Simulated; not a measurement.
# YbCu4Ag (F-43m): the equilibrium volume, part 2 of 2

Aim: the volume at which the pressure of YbCu4Ag (F-43m) vanishes.

DFT PBE, scalar-relativistic, plane waves, PAW. The steps go on from the part before.

**3. Full relaxation**

The input, input.yaml:

```yaml
crystal:
  lattice:
    - [0.0, 3.55886526, 3.55886526]
    - [3.55886526, 0.0, 3.55886526]
    - [3.55886526, 3.55886526, 0.0]
  atoms:
    - { symbol: Ag, position: [0.25, 0.25, 0.25] }
    - { symbol: Cu, position: [0.62450433, 0.12648701, 0.62450433] }
    - { symbol: Cu, position: [0.62450433, 0.62450433, 0.12648701] }
    - { symbol: Cu, position: [0.62450433, 0.62450433, 0.62450433] }
    - { symbol: Cu, position: [0.12648701, 0.62450433, 0.62450433] }
    - { symbol: Yb, position: [0.0, 0.0, 0.0] }
basis:
  ecutwfc: 420
kpoints:
  mp_grid: { grid: [8, 8, 8] }
hamiltonian:
  xc: pbe
scf:
  occupations: { method: gaussian, width: 0.05 }
output:
  forces: true
  stress: true
  eigenvalues: true
relax:
  adjacent_minimum: "off"
  f_tol: 0.005
  max_steps: 80
  cell: { stress_tol: 0.05 }
```

The run is started by

```
$ dft run input.yaml --threads 8 --pin off --max-ram 14336MiB --backend cpu --events-out ev --progress --plain --runs-dir out
```

Output:

```text
Warning: RAYON_NUM_THREADS=8 ignored (pool sized by the plan → 8); use --threads N
Engine: dft, aarch64-unknown-linux-gnu
Pseudopotentials: kind: paw
Pseudopotential: Ag, paw, valence charge 19, recommended cutoff 420 eV (normal), Ag.paw
Pseudopotential: Cu, paw, valence charge 19, recommended cutoff 420 eV (normal), Cu.paw
Pseudopotential: Yb, paw, valence charge 24, recommended cutoff 420 eV (normal), Yb.paw
Functional definition: PBE
  parameter kappa = 0.804
  parameter beta = 0.06672455060314922
  exchange = pbe_x(kappa = kappa, mu = beta*pi^2/3)
  correlation = pbe_c(beta = beta)
Crystal: 6 atoms, lattice volume = 90.150 Å³
Basis set: ecut = 420 eV, 1807 PW (Γ), exchange–correlation on 72×72×72 points (8 copies of the dense FFT grid, shifted against one another)
Bands: 72, of which v1, the nominal top of the filled ones, is band 60 counted from 1 (59 counted from 0)
Symmetry: 24 space group operations
Space group: F-43m (ITA 216), of the structure as read, at distance tolerance 4.5e-5 Å
k-points: 29 of 512 (time reversal used)
Non-local potential: Ag, projectors of the file, l = 0: 3, l = 1: 2, l = 2: 2, l = 3: 1
Non-local potential: Cu, projectors of the file, l = 0: 3, l = 1: 2, l = 2: 3, l = 3: 1
Non-local potential: Yb, projectors of the file, l = 0: 3, l = 1: 2, l = 2: 2, l = 3: 3
PAW form: soft (Blöchl's): semilocal exchange-correlation on the pseudo side does not see the compensation charge
PAW one-centre angular grid: Ag, 590 points (default); XC on 64 Gauss nodes
PAW one-centre angular grid: Cu, 590 points (default); XC on 64 Gauss nodes
PAW one-centre angular grid: Yb, 590 points (default); XC on 64 Gauss nodes
Initial density: superposition of atomic densities (neutral atoms: chi_scale 0, normalization atom), corrected by the library's trained network
Initial wavefunctions: pseudopotential atomic-orbital guess
Functional: x = pbe(κ = 0.804, μ = 0.2195149727645171), c = pbe(β = 0.06672455060314922)
SCF iter   1: F=—  HF=-47887.329370 eV  |F-HF|=—  |Δ(HF+E_count)|=         —  Δρ=1.70e-2  dr2=2.57e-1  ethr=1.77e-3  ⟨swp⟩=4.8  Hψ=8321  notcnv=0  defer=80
preconditioner: auto → Kerker (q_TF=auto, 2.858 Å⁻¹)  [metal: Δε(μ)=0.012 eV  Ē_g=9.798 eV  σ=0.050 eV  W_gap=0.14  n_scr=26 (ndim 8)  ℏωp=34.3 eV  f_vac=0.000  D(μ)=4.97/eV (n_scr^D=58)]
SCF iter   2: F=—  HF=-47887.313486 eV  |F-HF|=—  |Δ(HF+E_count)|=   1.59e-2  Δρ=5.58e-3  dr2=3.11e-2  ethr=2.16e-4  ⟨swp⟩=2.0  Hψ=3398  notcnv=0  defer=147
SCF iter   3: F=—  HF=-47887.311064 eV  |F-HF|=—  |Δ(HF+E_count)|=   2.42e-3  Δρ=1.41e-3  dr2=2.85e-3  ethr=2.61e-5  ⟨swp⟩=1.5  Hψ=2696  notcnv=0  defer=147
SCF iter   4: F=—  HF=-47887.310600 eV  |F-HF|=—  |Δ(HF+E_count)|=   4.64e-4  Δρ=3.26e-4  dr2=1.15e-4  ethr=2.40e-6  ⟨swp⟩=2.0  Hψ=3262  notcnv=0  defer=147
SCF iter   5: F=—  HF=-47887.310754 eV  |F-HF|=—  |Δ(HF+E_count)|=   1.54e-4  Δρ=5.57e-4  dr2=2.27e-4  ethr=9.63e-8  ⟨swp⟩=2.0  Hψ=3538  notcnv=0  defer=147
SCF iter   6: F=—  HF=-47887.310741 eV  |F-HF|=—  |Δ(HF+E_count)|=   1.24e-5  Δρ=1.35e-4  dr2=1.39e-5  ethr=9.63e-8  ⟨swp⟩=2.0  Hψ=2550  notcnv=0  defer=147
SCF iter   7: F=—  HF=-47887.310752 eV  |F-HF|=—  |Δ(HF+E_count)|=   1.09e-5  Δρ=1.06e-4  dr2=9.96e-6  ethr=1.16e-8  ⟨swp⟩=2.4  Hψ=3540  notcnv=0  defer=147
SCF iter   8: F=—  HF=-47887.310752 eV  |F-HF|=—  |Δ(HF+E_count)|=   3.92e-7  Δρ=6.04e-5  dr2=3.50e-6  ethr=8.37e-9  ⟨swp⟩=1.3  Hψ=2046  notcnv=0  defer=147
SCF iter   9: F=—  HF=-47887.310752 eV  |F-HF|=—  |Δ(HF+E_count)|=   2.64e-7  Δρ=9.40e-6  dr2=1.15e-7  ethr=2.94e-9  ⟨swp⟩=1.8  Hψ=2216  notcnv=0  defer=147
SCF iter  10: F=-47887.310752 eV  HF=-47887.310752 eV  |F-HF|=4.07e-9  |Δ(HF+E_count)|=   2.20e-8  Δρ=1.18e-6  dr2=2.90e-9  ethr=8.40e-11  ⟨swp⟩=10.1  Hψ=10716  notcnv=0
SCF 1 converged in 10 iterations: F = -47887.310752 eV  dr2 = 2.90e-9
relax step   1: F+E_penalty+E_count = -47887.31075166 eV  Δ(F+E_penalty+E_count) = +0.000e0 eV  max|allowed force component| = 2.828e-2 eV/Å  Δτ_max = 0.0000 Å  P = +1.929 GPa  Ω = 90.150 Å³  (10 SCF iters, dr2 threshold 1.00e-7 eV, accepted)
Crystal: 6 atoms, lattice volume = 91.637 Å³
Initial density: handed on by an earlier stage of this run
Initial wavefunctions: those handed on with the density
iter 1 solved again at ethr=2.47e-5 eV; its pass at ethr=3.10e-3 eV (dr2=2.94e-2 eV) is discarded
SCF iter   1: F=—  HF=-47887.325853 eV  |F-HF|=—  |Δ(HF+E_count)|=         —  Δρ=6.48e-3  dr2=2.92e-2  ethr=2.47e-5  ⟨swp⟩=2.1  Hψ=10241  notcnv=0
preconditioner: auto → Kerker (q_TF=auto, 2.850 Å⁻¹)  [metal: Δε(μ)=0.012 eV  Ē_g=9.708 eV  σ=0.050 eV  W_gap=0.14  n_scr=26 (ndim 8)  ℏωp=34.0 eV  f_vac=0.000  D(μ)=6.08/eV (n_scr^D=58)]
SCF iter   2: F=—  HF=-47887.321253 eV  |F-HF|=—  |Δ(HF+E_count)|=   4.60e-3  Δρ=1.51e-3  dr2=2.49e-3  ethr=2.45e-5  ⟨swp⟩=2.0  Hψ=3084  notcnv=0
SCF iter   3: F=—  HF=-47887.320612 eV  |F-HF|=—  |Δ(HF+E_count)|=   6.41e-4  Δρ=8.34e-4  dr2=8.65e-4  ethr=2.09e-6  ⟨swp⟩=2.9  Hψ=3735  notcnv=0
SCF iter   4: F=—  HF=-47887.320485 eV  |F-HF|=—  |Δ(HF+E_count)|=   1.27e-4  Δρ=2.33e-4  dr2=7.00e-5  ethr=7.27e-7  ⟨swp⟩=2.1  Hψ=2736  notcnv=0
SCF iter   5: F=—  HF=-47887.320479 eV  |F-HF|=—  |Δ(HF+E_count)|=   5.25e-6  Δρ=2.06e-4  dr2=2.28e-5  ethr=5.88e-8  ⟨swp⟩=2.0  Hψ=3707  notcnv=0
SCF iter   6: F=—  HF=-47887.320477 eV  |F-HF|=—  |Δ(HF+E_count)|=   2.63e-6  Δρ=6.24e-5  dr2=6.00e-6  ethr=1.92e-8  ⟨swp⟩=2.0  Hψ=3201  notcnv=0
SCF iter   7: F=—  HF=-47887.320476 eV  |F-HF|=—  |Δ(HF+E_count)|=   9.13e-7  Δρ=2.92e-5  dr2=1.43e-6  ethr=5.04e-9  ⟨swp⟩=2.1  Hψ=3722  notcnv=0
SCF iter   8: F=-47887.320476 eV  HF=-47887.320476 eV  |F-HF|=9.15e-8  |Δ(HF+E_count)|=   3.33e-9  Δρ=5.21e-6  dr2=4.41e-8  ethr=5.04e-10  ⟨swp⟩=5.9  Hψ=9639  notcnv=0
SCF 2 converged in 8 iterations: F = -47887.320476 eV  dr2 = 4.41e-8
relax step   2: F+E_penalty+E_count = -47887.32047574 eV  Δ(F+E_penalty+E_count) = -9.724e-3 eV  max|allowed force component| = 1.383e-2 eV/Å  Δτ_max = 0.0015 Å  P = +0.307 GPa  Ω = 91.637 Å³  energy of the carried Pulay correction = -7.340e-4 eV  (8 SCF iters, dr2 threshold 6.00e-7 eV, accepted)
Crystal: 6 atoms, lattice volume = 91.930 Å³
iter 1 solved again at ethr=1.02e-6 eV; its pass at ethr=3.10e-3 eV (dr2=1.21e-3 eV) is discarded
SCF iter   1: F=—  HF=-47887.320866 eV  |F-HF|=—  |Δ(HF+E_count)|=         —  Δρ=1.27e-3  dr2=1.14e-3  ethr=1.02e-6  ⟨swp⟩=2.0  Hψ=7906  notcnv=0
preconditioner: auto → Kerker (q_TF=auto, 2.848 Å⁻¹)  [metal: Δε(μ)=0.002 eV  Ē_g=9.653 eV  σ=0.050 eV  W_gap=0.02  n_scr=26 (ndim 8)  ℏωp=34.0 eV  f_vac=0.000  D(μ)=5.96/eV (n_scr^D=58)]
SCF iter   2: F=—  HF=-47887.320689 eV  |F-HF|=—  |Δ(HF+E_count)|=   1.77e-4  Δρ=3.29e-4  dr2=1.15e-4  ethr=9.55e-7  ⟨swp⟩=2.0  Hψ=2493  notcnv=0
SCF iter   3: F=—  HF=-47887.320681 eV  |F-HF|=—  |Δ(HF+E_count)|=   8.06e-6  Δρ=1.38e-4  dr2=2.63e-5  ethr=9.65e-8  ⟨swp⟩=2.1  Hψ=3143  notcnv=0
SCF iter   4: F=—  HF=-47887.320676 eV  |F-HF|=—  |Δ(HF+E_count)|=   4.18e-6  Δρ=4.08e-5  dr2=2.88e-6  ethr=2.21e-8  ⟨swp⟩=2.0  Hψ=3076  notcnv=0
SCF iter   5: F=—  HF=-47887.320677 eV  |F-HF|=—  |Δ(HF+E_count)|=   2.97e-7  Δρ=4.48e-5  dr2=1.03e-6  ethr=2.42e-9  ⟨swp⟩=2.0  Hψ=3686  notcnv=0
SCF iter   6: F=-47887.320676 eV  HF=-47887.320676 eV  |F-HF|=1.39e-7  |Δ(HF+E_count)|=   2.04e-7  Δρ=7.71e-6  dr2=1.32e-7  ethr=1.98e-10  ⟨swp⟩=4.4  Hψ=10433  notcnv=0
SCF 3 converged in 6 iterations: F = -47887.320676 eV  dr2 = 1.32e-7
relax step   3: F+E_penalty+E_count = -47887.32067631 eV  Δ(F+E_penalty+E_count) = -2.006e-4 eV  max|allowed force component| = 5.969e-3 eV/Å  Δτ_max = 0.0008 Å  P = +0.007 GPa  Ω = 91.930 Å³  energy of the carried Pulay correction = -8.770e-4 eV  (6 SCF iters, dr2 threshold 2.35e-7 eV, accepted)
Crystal: 6 atoms, lattice volume = 91.937 Å³
iter 1 solved again at ethr=4.30e-9 eV; its pass at ethr=3.10e-3 eV (dr2=5.11e-6 eV) is discarded
SCF iter   1: F=—  HF=-47887.320684 eV  |F-HF|=—  |Δ(HF+E_count)|=         —  Δρ=1.02e-4  dr2=5.18e-6  ethr=4.30e-9  ⟨swp⟩=2.9  Hψ=7561  notcnv=0
preconditioner: auto → Kerker (q_TF=auto, 2.848 Å⁻¹)  [metal: Δε(μ)=0.002 eV  Ē_g=9.646 eV  σ=0.050 eV  W_gap=0.02  n_scr=26 (ndim 8)  ℏωp=34.0 eV  f_vac=0.000  D(μ)=5.90/eV (n_scr^D=58)]
SCF iter   2: F=—  HF=-47887.320686 eV  |F-HF|=—  |Δ(HF+E_count)|=   2.68e-6  Δρ=5.62e-5  dr2=1.85e-6  ethr=4.30e-9  ⟨swp⟩=1.5  Hψ=2144  notcnv=0
SCF iter   3: F=—  HF=-47887.320686 eV  |F-HF|=—  |Δ(HF+E_count)|=   5.10e-7  Δρ=1.35e-5  dr2=2.49e-7  ethr=1.55e-9  ⟨swp⟩=2.5  Hψ=3660  notcnv=0
SCF iter   4: F=—  HF=-47887.320686 eV  |F-HF|=—  |Δ(HF+E_count)|=   3.84e-8  Δρ=8.18e-6  dr2=6.97e-8  ethr=2.09e-10  ⟨swp⟩=2.0  Hψ=3345  notcnv=0
SCF iter   5: F=—  HF=-47887.320686 eV  |F-HF|=—  |Δ(HF+E_count)|=   1.65e-8  Δρ=2.48e-6  dr2=1.07e-8  ethr=5.86e-11  ⟨swp⟩=2.0  Hψ=3507  notcnv=0
SCF iter   6: F=-47887.320686 eV  HF=-47887.320686 eV  |F-HF|=9.97e-10  |Δ(HF+E_count)|=   1.38e-9  Δρ=8.18e-7  dr2=8.27e-10  ethr=1.87e-12  ⟨swp⟩=4.3  Hψ=10309  notcnv=0
SCF 4 converged in 6 iterations: F = -47887.320686 eV  dr2 = 8.27e-10
relax step   4: F+E_penalty+E_count = -47887.32068578 eV  Δ(F+E_penalty+E_count) = -9.474e-6 eV  max|allowed force component| = 1.113e-4 eV/Å  Δτ_max = 0.0006 Å  P = +0.000 GPa  Ω = 91.937 Å³  energy of the carried Pulay correction = -8.808e-4 eV  (6 SCF iters, dr2 threshold 2.23e-9 eV, accepted)
Initial wavefunctions: pseudopotential atomic-orbital guess (no wavefunctions were taken with the density)
iter 1 solved again at ethr=1.87e-9 eV; its pass at ethr=3.10e-3 eV (dr2=2.23e-6 eV) is discarded
SCF iter   1: F=—  HF=-47887.321261 eV  |F-HF|=—  |Δ(HF+E_count)|=         —  Δρ=2.79e-4  dr2=1.71e-6  ethr=1.87e-9  ⟨swp⟩=5.6  Hψ=16932  notcnv=0
preconditioner: auto → Kerker (q_TF=auto, 2.848 Å⁻¹)  [metal: Δε(μ)=0.001 eV  Ē_g=9.646 eV  σ=0.050 eV  W_gap=0.02  n_scr=26 (ndim 8)  ℏωp=34.0 eV  f_vac=0.000  D(μ)=5.90/eV (n_scr^D=58)]
SCF iter   2: F=—  HF=-47887.321455 eV  |F-HF|=—  |Δ(HF+E_count)|=   1.94e-4  Δρ=1.43e-4  dr2=7.14e-7  ethr=1.43e-9  ⟨swp⟩=2.7  Hψ=3426  notcnv=0
SCF iter   3: F=—  HF=-47887.321520 eV  |F-HF|=—  |Δ(HF+E_count)|=   6.50e-5  Δρ=2.02e-5  dr2=1.20e-7  ethr=6.00e-10  ⟨swp⟩=2.4  Hψ=3320  notcnv=0
SCF iter   4: F=—  HF=-47887.321521 eV  |F-HF|=—  |Δ(HF+E_count)|=   5.89e-7  Δρ=2.39e-6  dr2=4.78e-9  ethr=1.01e-10  ⟨swp⟩=2.0  Hψ=3551  notcnv=0
SCF iter   5: F=—  HF=-47887.321521 eV  |F-HF|=—  |Δ(HF+E_count)|=   1.18e-9  Δρ=2.16e-6  dr2=1.74e-9  ethr=4.01e-12  ⟨swp⟩=2.2  Hψ=3787  notcnv=0
SCF iter   6: F=—  HF=-47887.321521 eV  |F-HF|=—  |Δ(HF+E_count)|=   6.33e-9  Δρ=3.99e-7  dr2=9.04e-11  ethr=1.46e-12  ⟨swp⟩=2.0  Hψ=3393  notcnv=0
SCF iter   7: F=-47887.321521 eV  HF=-47887.321521 eV  |F-HF|=3.64e-11  |Δ(HF+E_count)|=  4.37e-11  Δρ=1.13e-7  dr2=1.39e-11  ethr=1.00e-12  ⟨swp⟩=5.8  Hψ=9109  notcnv=0
SCF 5 converged in 7 iterations: F = -47887.321521 eV  dr2 = 1.39e-11
relax step   5: F+E_penalty+E_count = -47887.32152056 eV  Δ(F+E_penalty+E_count) = -8.348e-4 eV  max|allowed force component| = 1.135e-4 eV/Å  Δτ_max = 0.0000 Å  P = -0.010 GPa  Ω = 91.937 Å³  stress off target by 9.70e-3 GPa  SCF on the basis re-selected at this cell (its energy is not comparable with the rows above)  (7 SCF iters)
basis re-selected at this cell: Δ(F+E_penalty+E_count) = -8.348e-4 eV, ΔP = -0.010 GPa vs the last step (what re-selecting the basis moved, of the pressure what is left beyond the Pulay correction that the steps carried, after the strain that the cell walked since its last selection, with what the two solves' SCF thresholds leave and, on support functions, any second-order correction that the steps lacked; it is no measure of the basis error at this ecutwfc). This SCF's stress stands 9.70e-3 GPa from its target on what of the cell is left free (relax.cell.stress_tol is 5.00e-2 GPa) and its largest allowed force component is 1.14e-4 eV/Å (relax.f_tol is 5.00e-3 eV/Å): within both
SCF converged after 7 iterations
Free energy (F): -47887.321521 eV
Harris-Foulkes:  -47887.321521 eV  (|F-HF|=3.64e-11)
Internal energy: -47887.314143 eV  (E = F + TS)
E sigma→0 (E₀):  -47887.317832 eV
Entropy (-TS):   -0.007377 eV (-1.230 meV/atom)
Fermi energy:    16.120794 eV
--- Per-component energies (eV) ---
  E_band       = -1627.229732
  E_kinetic    = 2087.222363
  E_local      = -24747.064362  (includes V_loc(G=0)·N_el)
  E_nonlocal   = 2173.808515
  E_hartree    = 10925.573130
  E_xc         = -709.385039
  E_vxc        = -904.395578  (∫ρ·V_xc dr)
  E_paw        = -17898.599812  (= ΣΔE_a)
  E_vpaw       = -2087.948316  (= ΣTr[D̂ρ^β])
  E_aug_tail   = 0.001407  (compensation charges beyond the density's cutoff)
  E_ewald      = -19718.870344
  E_smearing   = -0.007377  (= −TS)
  E_closure    = 0.000000  (closes the sum)
  Σ components = -47887.321521   (vs F -47887.321521, Δ=0.00e0)
--- Forces (eV/Å), atoms counted from 1 ---
  atom   1  Ag     0.00000000    -0.00000000    -0.00000000
  atom   2  Cu    -0.00011352     0.00011352    -0.00011352
  atom   3  Cu    -0.00011352    -0.00011352     0.00011352
  atom   4  Cu     0.00011352     0.00011352     0.00011352
  atom   5  Cu     0.00011352    -0.00011352    -0.00011352
  atom   6  Yb    -0.00000000     0.00000000    -0.00000000
  max |Σ_I F_I| component: 5.91e-17 eV/Å
--- Stress (GPa, compression-positive) ---
       -0.009700       0.000000       0.000000
        0.000000      -0.009700      -0.000000
        0.000000      -0.000000      -0.009700
  P = ⅓ Tr σ = -0.0097 GPa (-0.097 kbar)
--- Band table (eV; the first three rows and the last of 29) ---
  k-point 0: bands = ["-96.6308", "-96.6204", "-96.6204", "-96.6204", "-76.1120", "-54.0676", "-54.0165", "-54.0165", "-54.0165", "-54.0004", "-54.0004", "-53.9668", "-53.9668", "-53.9668", "-53.9610", "-53.9610", "-53.9610", "-39.5735", "-39.5735", "-39.5735", "-35.1429", "-7.4941", "-7.4941", "-7.4941", "7.8297", "11.0800", "11.0800", "11.0800", "11.2948", "11.2948", "11.3595", "12.1907", "12.1907", "12.1907", "12.5127", "12.5127", "12.5127", "12.5225", "12.5225", "13.6760", "13.6760", "13.6760", "13.7491", "13.7491", "13.7768", "13.7768", "13.7768", "14.4418", "14.4418", "14.4418", "15.4634", "15.6949", "15.6949", "15.6949", "15.7841", "15.7841", "15.7841", "16.0726", "16.0726", "16.0726", "16.1748", "18.0415", "18.0415", "19.8927", "19.8927", "19.8927", "19.9949", "23.2945", "23.2945", "23.2945", "25.2643", "25.4573"]
  k-point 1: bands = ["-96.6305", "-96.6207", "-96.6204", "-96.6204", "-76.1120", "-54.0652", "-54.0159", "-54.0154", "-54.0154", "-53.9999", "-53.9999", "-53.9680", "-53.9680", "-53.9668", "-53.9640", "-53.9614", "-53.9614", "-39.5736", "-39.5736", "-39.5736", "-35.1429", "-7.4966", "-7.4943", "-7.4943", "7.9900", "11.0485", "11.0485", "11.0658", "11.3180", "11.3180", "11.4106", "12.1106", "12.2109", "12.2109", "12.5048", "12.5048", "12.5206", "12.6111", "12.6111", "13.6298", "13.6298", "13.6717", "13.6763", "13.7130", "13.7130", "13.8144", "13.8144", "14.3104", "14.3104", "14.4418", "15.0167", "15.6369", "15.7143", "15.7143", "15.7840", "15.7840", "15.7860", "15.8098", "16.1217", "16.1217", "16.3995", "17.9891", "17.9891", "19.9563", "20.1085", "20.1085", "20.6722", "22.6217", "23.0994", "23.0994", "25.4012", "25.4568"]
  k-point 2: bands = ["-96.6297", "-96.6215", "-96.6204", "-96.6204", "-76.1120", "-54.0591", "-54.0137", "-54.0130", "-54.0130", "-53.9977", "-53.9977", "-53.9724", "-53.9720", "-53.9720", "-53.9668", "-53.9620", "-53.9620", "-39.5736", "-39.5736", "-39.5736", "-35.1428", "-7.5024", "-7.4947", "-7.4947", "8.4514", "10.9807", "11.0086", "11.0086", "11.3347", "11.3347", "11.5273", "11.9843", "12.2818", "12.2818", "12.4854", "12.5417", "12.5417", "12.7887", "12.7887", "13.4185", "13.4986", "13.4986", "13.6616", "13.6739", "13.6739", "13.8159", "13.8159", "14.0327", "14.0356", "14.0356", "14.4418", "15.5671", "15.7333", "15.7333", "15.7790", "15.7844", "15.7844", "15.7904", "16.2580", "16.2580", "16.4323", "17.9742", "17.9742", "20.0397", "20.3591", "20.3591", "21.1175", "22.9142", "22.9142", "23.4576", "25.4407", "25.4407"]
  k-point 28: bands = ["-96.6260", "-96.6252", "-96.6204", "-96.6204", "-76.1120", "-54.0308", "-54.0265", "-54.0023", "-54.0012", "-53.9918", "-53.9885", "-53.9883", "-53.9865", "-53.9734", "-53.9734", "-53.9693", "-53.9693", "-39.5737", "-39.5736", "-39.5736", "-35.1425", "-7.5045", "-7.5035", "-7.4987", "10.3190", "10.4003", "11.0365", "11.1550", "11.2983", "11.5668", "11.8013", "11.8802", "12.1131", "12.5389", "12.5472", "12.5550", "12.8258", "12.8863", "12.9053", "12.9425", "13.0508", "13.0737", "13.2260", "13.4441", "13.5207", "13.5299", "13.6536", "13.7192", "13.8185", "13.9802", "14.0343", "14.4136", "14.6321", "15.7552", "15.7834", "15.7873", "15.7912", "15.7979", "15.8001", "15.8181", "17.7219", "18.5444", "18.7955", "19.1260", "20.2313", "21.1803", "22.8682", "23.5788", "24.1510", "24.7490", "25.0387", "25.1667"]
--- Relaxed structure (4 steps of the walk, 4 accepted, 1 SCFs on fresh bases) ---
  F+E_penalty+E_count = -47887.32152056 eV   max|allowed force component| = 1.135e-4 eV/Å   (the final SCF, on the basis selected at the relaxed cell)
  cell:  # Å, volume = 91.9374 Å³
    - [-9.558149164838107e-34, 3.5822348641586643, 3.5822348641586643]
    - [3.5822348641586643, -1.4772773671941538e-33, 3.5822348641586643]
    - [3.5822348641586643, 3.5822348641586643, -1.720501564605983e-33]
  atoms:
    - { symbol: Ag, position: [0.24999999999999997, 0.24999999999999997, 0.24999999999999997] }
    - { symbol: Cu, position: [0.6242664125658153, 0.12720076230255417, 0.6242664125658153] }
    - { symbol: Cu, position: [0.6242664125658153, 0.6242664125658153, 0.12720076230255417] }
    - { symbol: Cu, position: [0.6242664125658153, 0.6242664125658153, 0.6242664125658153] }
    - { symbol: Cu, position: [0.12720076230255417, 0.6242664125658153, 0.6242664125658153] }
    - { symbol: Yb, position: [-4.823597732297207e-20, 1.777114954004284e-20, 5.077471297155044e-21] }
```

Wall time 20 s (8 threads of Arm Neoverse V2, shared host); peak memory 0.7 GiB.

Relaxation path:

```csv
step,energy from step 1 (meV/atom),largest force component (eV/Å),pressure (GPa),volume (Å³/atom)
1,0.0,0.028,1.93,15.025
2,-1.6,0.014,0.31,15.273
3,-1.7,0.006,0.01,15.322
4,-1.7,0.000,0.00,15.323
5,-1.8,0.000,-0.01,15.323
```

Step 1 is the start. Step 5 repeats the geometry before it on a plane-wave basis chosen anew for the final cell, which shifts the energy by -0.1 meV/atom. The run keeps the 24 symmetry operations that it found, so it can't reach a distortion that breaks them.

Result: volume 15.323 Å³/atom, pressure -0.01 GPa, no gap.

**4. The cell, before and after**

The cell before and after:

| cell as typed | before | after | change |
| --- | --- | --- | --- |
| a (Å) | 5.033 | 5.066 | +0.7 % |
| b (Å) | 5.033 | 5.066 | +0.7 % |
| c (Å) | 5.033 | 5.066 | +0.7 % |
| volume (Å³/atom) | 15.025 | 15.323 | +2.0 % |
| shortest distance (Å) | 2.507 | 2.518 | +0.5 % |
| space group | F-43m | F-43m | same |

**5. What came out**

What follows sums up all 2 parts. Changes of volume or cell count from the first structure of part 1.

| quantity | value |
| --- | --- |
| volume | 15.323 Å³/atom |
| pressure | -0.01 GPa |
| conventional cell | a = 7.164 Å, b = 7.164 Å, c = 7.164 Å, α = 90.00°, β = 90.00°, γ = 90.00° |
| gap on the mesh | none (metal) |

From the first run shown, the volume went from 15.02 to 15.32 Å³/atom (+2.0 %) in 2 runs, where the pressure is zero within 0.01 GPa. Spin polarisation wasn't allowed in this run. No U acts on the 4f shell, so its levels can lie too near the Fermi level. Spin–orbit coupling is left out, though the cell holds Yb; it splits the 4f levels.
